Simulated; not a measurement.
## Molecular dynamics of Li7H8S8, charge -1

input.yaml

```yaml
accuracy: low
crystal:
  lattice:
    - [-6.162146, -3.962657, 0.0]
    - [6.162146, -3.962657, 0.0]
    - [0.0, 0.0, 7.911094]
  atoms:
    - { symbol: Li, position: [0.1408922, 0.44098924, 0.23817139] }
    - { symbol: Li, position: [0.94001969, 0.67818212, 0.31230739] }
    - { symbol: Li, position: [0.89869954, 0.61435852, 0.77996832] }
    - { symbol: H, position: [0.32842371, 0.43323905, 0.90064303] }
    - { symbol: H, position: [0.15992474, 0.12945733, 0.41691209] }
    - { symbol: H, position: [0.80241703, 0.27352426, 0.50827168] }
    - { symbol: H, position: [0.16537499, 0.78644054, 1.04327985] }
    - { symbol: S, position: [0.45760462, 0.47407536, 0.76401744] }
    - { symbol: S, position: [0.04907102, 0.03978203, 0.27327583] }
    - { symbol: S, position: [0.95165691, 0.45210389, 0.50599393] }
    - { symbol: S, position: [0.02367593, 0.5862353, 1.04126137] }
    - { symbol: Li, position: [0.67383695, 0.88901676, 0.33213368] }
    - { symbol: Li, position: [0.44410958, 0.06147207, 0.24784286] }
    - { symbol: Li, position: [0.33037709, 0.12016072, 0.81248604] }
    - { symbol: Li, position: [0.620054, 0.81745792, 0.81103021] }
    - { symbol: H, position: [0.98058883, 1.06641552, 0.9351065] }
    - { symbol: H, position: [0.43863244, 0.48746586, 0.44622412] }
    - { symbol: H, position: [0.3073583, 0.75381534, 0.51017845] }
    - { symbol: H, position: [0.73778686, 0.19584647, 0.99238726] }
    - { symbol: S, position: [0.99718368, 0.97996718, 0.76464394] }
    - { symbol: S, position: [0.51873171, 0.53660624, 0.29244235] }
    - { symbol: S, position: [0.49170893, 0.92385391, 0.53105171] }
    - { symbol: S, position: [0.59590869, 0.02176298, 1.01029773] }
total_charge: -1
basis:
  ecutwfc: 420.0
kpoints:
  mp_grid: { grid: [2, 2, 2] }
hamiltonian:
  xc: pbe
scf:
  occupations: { method: fermi_dirac, width: 0.05 }
  lower_state_search: "off"
md:
  timestep: 0.5
  n_steps: 210
  ensemble: nve
  temperature: 1920.0
  initial_velocities: maxwell_boltzmann
  seed: 972690
```

Run as:

```bash
$ dft run input.yaml --threads 1 --pin off --max-ram 3072MiB --backend cpu --events-out ev --progress --plain --runs-dir out
```

It goes on from the last frame of an earlier run, with new velocities.

Output, in part (step lines):

```
md step     0: t =     0.00 fs  T =  1920.0 K  F+E_penalty+E_count = -8788.02771807 eV  E_kin = 5.459942 eV  conserved = -8782.56777572 eV  (8 SCF iters)
md step     1: t =     0.50 fs  T =  1863.3 K  F+E_penalty+E_count = -8787.86421852 eV  E_kin = 5.298602 eV  conserved = -8782.56561676 eV  (7 SCF iters)
md step     2: t =     1.00 fs  T =  1788.6 K  F+E_penalty+E_count = -8787.65021358 eV  E_kin = 5.086316 eV  conserved = -8782.56389751 eV  (7 SCF iters)
md step     3: t =     1.50 fs  T =  1704.6 K  F+E_penalty+E_count = -8787.40979175 eV  E_kin = 4.847483 eV  conserved = -8782.56230877 eV  (7 SCF iters)
md step     4: t =     2.00 fs  T =  1619.7 K  F+E_penalty+E_count = -8787.16655877 eV  E_kin = 4.605921 eV  conserved = -8782.56063764 eV  (7 SCF iters)
md step     5: t =     2.50 fs  T =  1542.7 K  F+E_penalty+E_count = -8786.94596499 eV  E_kin = 4.387007 eV  conserved = -8782.55895754 eV  (4 SCF iters)
md step     6: t =     3.00 fs  T =  1482.6 K  F+E_penalty+E_count = -8786.77362973 eV  E_kin = 4.216004 eV  conserved = -8782.55762616 eV  (4 SCF iters)
md step     7: t =     3.50 fs  T =  1446.3 K  F+E_penalty+E_count = -8786.66978262 eV  E_kin = 4.112744 eV  conserved = -8782.55703894 eV  (3 SCF iters)
[... lines left out ...]
md step   210: t =   105.00 fs  T =   885.3 K  F+E_penalty+E_count = -8785.07647476 eV  E_kin = 2.517475 eV  conserved = -8782.55900016 eV  (7 SCF iters)
```

The steps, from the saved trajectory:

```json
{"time (fs)": "0.0", "T (K)": "1920", "potential energy less start (eV)": "0.000", "conserved less start (meV/atom)": "0.00"}
{"time (fs)": "3.5", "T (K)": "1446", "potential energy less start (eV)": "1.358", "conserved less start (meV/atom)": "0.47"}
{"time (fs)": "7.0", "T (K)": "1763", "potential energy less start (eV)": "0.451", "conserved less start (meV/atom)": "0.16"}
{"time (fs)": "10.5", "T (K)": "1410", "potential energy less start (eV)": "1.466", "conserved less start (meV/atom)": "0.64"}
{"time (fs)": "14.0", "T (K)": "1757", "potential energy less start (eV)": "0.460", "conserved less start (meV/atom)": "-0.11"}
{"time (fs)": "17.5", "T (K)": "1222", "potential energy less start (eV)": "1.997", "conserved less start (meV/atom)": "0.47"}
{"time (fs)": "21.0", "T (K)": "1529", "potential energy less start (eV)": "1.118", "conserved less start (meV/atom)": "0.21"}
{"time (fs)": "24.5", "T (K)": "1304", "potential energy less start (eV)": "1.764", "conserved less start (meV/atom)": "0.53"}
{"time (fs)": "28.0", "T (K)": "1649", "potential energy less start (eV)": "0.765", "conserved less start (meV/atom)": "-0.24"}
{"time (fs)": "31.5", "T (K)": "1074", "potential energy less start (eV)": "2.416", "conserved less start (meV/atom)": "0.49"}
{"time (fs)": "35.0", "T (K)": "1384", "potential energy less start (eV)": "1.528", "conserved less start (meV/atom)": "0.23"}
{"time (fs)": "38.5", "T (K)": "1246", "potential energy less start (eV)": "1.928", "conserved less start (meV/atom)": "0.42"}
{"time (fs)": "42.0", "T (K)": "1699", "potential energy less start (eV)": "0.623", "conserved less start (meV/atom)": "-0.30"}
{"time (fs)": "45.5", "T (K)": "1249", "potential energy less start (eV)": "1.919", "conserved less start (meV/atom)": "0.47"}
{"time (fs)": "49.0", "T (K)": "1526", "potential energy less start (eV)": "1.126", "conserved less start (meV/atom)": "0.27"}
{"time (fs)": "52.5", "T (K)": "1542", "potential energy less start (eV)": "1.076", "conserved less start (meV/atom)": "0.08"}
{"time (fs)": "56.0", "T (K)": "1711", "potential energy less start (eV)": "0.588", "conserved less start (meV/atom)": "-0.31"}
{"time (fs)": "59.5", "T (K)": "1190", "potential energy less start (eV)": "2.086", "conserved less start (meV/atom)": "0.45"}
{"time (fs)": "63.0", "T (K)": "1306", "potential energy less start (eV)": "1.752", "conserved less start (meV/atom)": "0.31"}
{"time (fs)": "66.5", "T (K)": "1547", "potential energy less start (eV)": "1.056", "conserved less start (meV/atom)": "-0.25"}
{"time (fs)": "70.0", "T (K)": "1640", "potential energy less start (eV)": "0.790", "conserved less start (meV/atom)": "-0.32"}
{"time (fs)": "73.5", "T (K)": "1355", "potential energy less start (eV)": "1.616", "conserved less start (meV/atom)": "0.36"}
{"time (fs)": "77.0", "T (K)": "1223", "potential energy less start (eV)": "1.989", "conserved less start (meV/atom)": "0.33"}
{"time (fs)": "80.5", "T (K)": "1486", "potential energy less start (eV)": "1.233", "conserved less start (meV/atom)": "-0.08"}
{"time (fs)": "84.0", "T (K)": "1188", "potential energy less start (eV)": "2.089", "conserved less start (meV/atom)": "0.32"}
{"time (fs)": "87.5", "T (K)": "1149", "potential energy less start (eV)": "2.201", "conserved less start (meV/atom)": "0.33"}
{"time (fs)": "91.0", "T (K)": "827", "potential energy less start (eV)": "3.115", "conserved less start (meV/atom)": "0.34"}
{"time (fs)": "94.5", "T (K)": "1083", "potential energy less start (eV)": "2.385", "conserved less start (meV/atom)": "0.22"}
{"time (fs)": "98.0", "T (K)": "865", "potential energy less start (eV)": "3.017", "conserved less start (meV/atom)": "0.73"}
{"time (fs)": "101.5", "T (K)": "1210", "potential energy less start (eV)": "2.021", "conserved less start (meV/atom)": "0.04"}
{"time (fs)": "105.0", "T (K)": "885", "potential energy less start (eV)": "2.951", "conserved less start (meV/atom)": "0.38"}
```

All steps were run. The conserved energy stayed within 0.74 meV per atom of its start (net change 0.38 meV per atom), so the integration is sound. A run of 0.1 ps of so small a system gives no equilibrium averages. Limits of this set-up: low accuracy level, charged cell in a uniform background, uncorrected.

Mean squared displacements from the first frame to the last, about the centre of mass: Li 1.75 Å², H 2.78 Å², S 0.46 Å².

Last frame:

```xyz
23
Lattice="-6.1621 -3.9627 0.0000 6.1621 -3.9627 0.0000 0.0000 0.0000 7.9111" Properties=species:S:1:pos:R:3
Li 1.234 -1.999 0.977
Li -2.411 -4.861 2.309
Li -1.799 -6.446 5.938
H -1.457 -4.587 5.637
H -0.659 0.617 3.381
H -3.554 -4.888 4.952
H 4.290 -2.347 8.790
S -0.232 -3.973 6.577
S -0.585 0.001 2.036
S -3.290 -5.993 4.289
S 3.239 -1.754 8.002
Li 1.143 -6.104 2.938
Li -1.169 -2.144 1.853
Li 0.126 -2.378 4.927
Li 2.144 -6.412 6.624
H -0.773 -8.538 7.037
H 1.367 -3.483 2.785
H 3.454 -5.084 4.366
H -2.510 -3.444 8.105
S -0.149 -8.083 5.529
S 0.206 -3.822 2.144
S 2.788 -6.308 4.448
S -2.791 -2.180 8.510
```

Time of the run: 16 min on 1 thread of Arm Neoverse V2 (shared host), peak memory 0.69 GiB.
